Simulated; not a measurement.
Program: an electronic-structure code.

Input:

```yaml
crystal:
  lattice:
    - [-4.2244, -4.2244, 0.0]
    - [4.2244, -4.2244, 0.0]
    - [0.0, 0.0, 5.3792]
  atoms:
    - { symbol: Si, position: [0.503096, 0.4986982, 0.0076239] }
    - { symbol: Si, position: [-0.0068305, 0.5024647, 0.256143] }
    - { symbol: O, position: [0.1980183, 0.5006031, -0.0026566] }
    - { symbol: O, position: [0.0007351, 0.1942114, 0.2552422] }
    - { symbol: O, position: [0.800286, 0.4988207, -0.0008348] }
    - { symbol: O, position: [0.001546, 0.8059799, 0.2423918] }
    - { symbol: Si, position: [0.4962983, 0.4986009, 0.5009347] }
    - { symbol: Si, position: [-0.0063985, 0.5047727, 0.7539924] }
    - { symbol: O, position: [0.1992985, 0.4999046, 0.4938928] }
    - { symbol: O, position: [-0.0005596, 0.1969718, 0.7588017] }
    - { symbol: O, position: [0.8043831, 0.4982239, 0.4998914] }
    - { symbol: O, position: [0.0037152, 0.8143477, 0.7437074] }
    - { symbol: Si, position: [0.000303, -0.0089375, 0.012651] }
    - { symbol: Si, position: [0.4996911, 0.0017038, 0.2631321] }
    - { symbol: O, position: [0.6964314, 0.0015372, -0.0063609] }
    - { symbol: O, position: [0.5003778, 0.7013052, 0.2540611] }
    - { symbol: O, position: [0.3058334, 0.0033598, -0.0016101] }
    - { symbol: O, position: [0.5051677, 0.3049668, 0.2546039] }
    - { symbol: Si, position: [-0.0027015, 0.006906, 0.5131862] }
    - { symbol: Si, position: [0.5018894, -0.0021101, 0.7548213] }
    - { symbol: F, position: [0.694647, 0.0129804, 0.5024952] }
    - { symbol: O, position: [0.5056325, 0.7002772, 0.7480603] }
    - { symbol: O, position: [0.5015538, 0.3079176, 0.7551379] }
magnetization:
  spin_polarized: true
total_charge: 2
basis:
  ecutwfc: 420.0
kpoints:
  mp_grid: { grid: [2, 2, 3] }
hamiltonian:
  xc: pbe
  pseudopotentials: { kind: paw, paw: { folder: soft_1 } }
scf:
  occupations: { method: fermi_dirac, width: 0.02 }
  lower_state_search: "off"
  max_iter: 3
neb:
  images: 3
  f_tol: 0.05
  max_iterations: 8
  order_check: false
  final_atoms:
    - { symbol: Si, position: [0.5, 0.5, 0.0] }
    - { symbol: Si, position: [0.0, 0.5, 0.25] }
    - { symbol: O, position: [0.1931, 0.5, 0.0] }
    - { symbol: O, position: [0.0, 0.1931, 0.25] }
    - { symbol: O, position: [0.8069, 0.5, 0.0] }
    - { symbol: O, position: [0.0, 0.8069, 0.25] }
    - { symbol: Si, position: [0.5, 0.5, 0.5] }
    - { symbol: Si, position: [0.0, 0.5, 0.75] }
    - { symbol: O, position: [0.1931, 0.5, 0.5] }
    - { symbol: O, position: [0.0, 0.1931, 0.75] }
    - { symbol: O, position: [0.8069, 0.5, 0.5] }
    - { symbol: O, position: [0.0, 0.8069, 0.75] }
    - { symbol: Si, position: [0.0, 0.0, 0.0] }
    - { symbol: Si, position: [0.5, 0.0, 0.25] }
    - { symbol: O, position: [0.6931, 0.0, 0.0] }
    - { symbol: O, position: [0.5, 0.6931, 0.25] }
    - { symbol: O, position: [0.3069, 0.0, 0.0] }
    - { symbol: O, position: [0.5, 0.3069, 0.25] }
    - { symbol: Si, position: [0.0, 0.0, 0.5] }
    - { symbol: Si, position: [0.5, 0.0, 0.75] }
    - { symbol: F, position: [0.3069, 0.0, 0.5] }
    - { symbol: O, position: [0.5, 0.6931, 0.75] }
    - { symbol: O, position: [0.5, 0.3069, 0.75] }
```

Launched with:

```bash
$ dft run input.yaml --threads 2 --pin off --max-ram 5120MiB --backend cpu --events-out ev --progress --plain --runs-dir out
```

**Question.** What does the program answer?

**Answer.** The run did not converge.

```
[...]
Error: did not converge after 3 iterations: dr2 = 1.17e0 (threshold 1.00e-7), under the density mixer `msr1`, which `scf.mixing.algorithm: auto` chose by the deck's other keys (type `scf.mixing.algorithm: msr1` to keep it); raise `scf.max_iter`, which need not help a stalled SCF, or adjust the mixing (`scf.mixing`) or, under a smearing, its width (`scf.occupations.width`, in either direction: another width is another result); this run sums exchange and correlation on more points than the dense …
```

Cost: the run behind this (23 atoms in its input, 3 SCF iterations) lasted 3.8 s of wall time on 2 threads of Arm Neoverse V2, with a peak memory of 0.47 GiB. The host was shared, so the time is rough. The program was a development build.
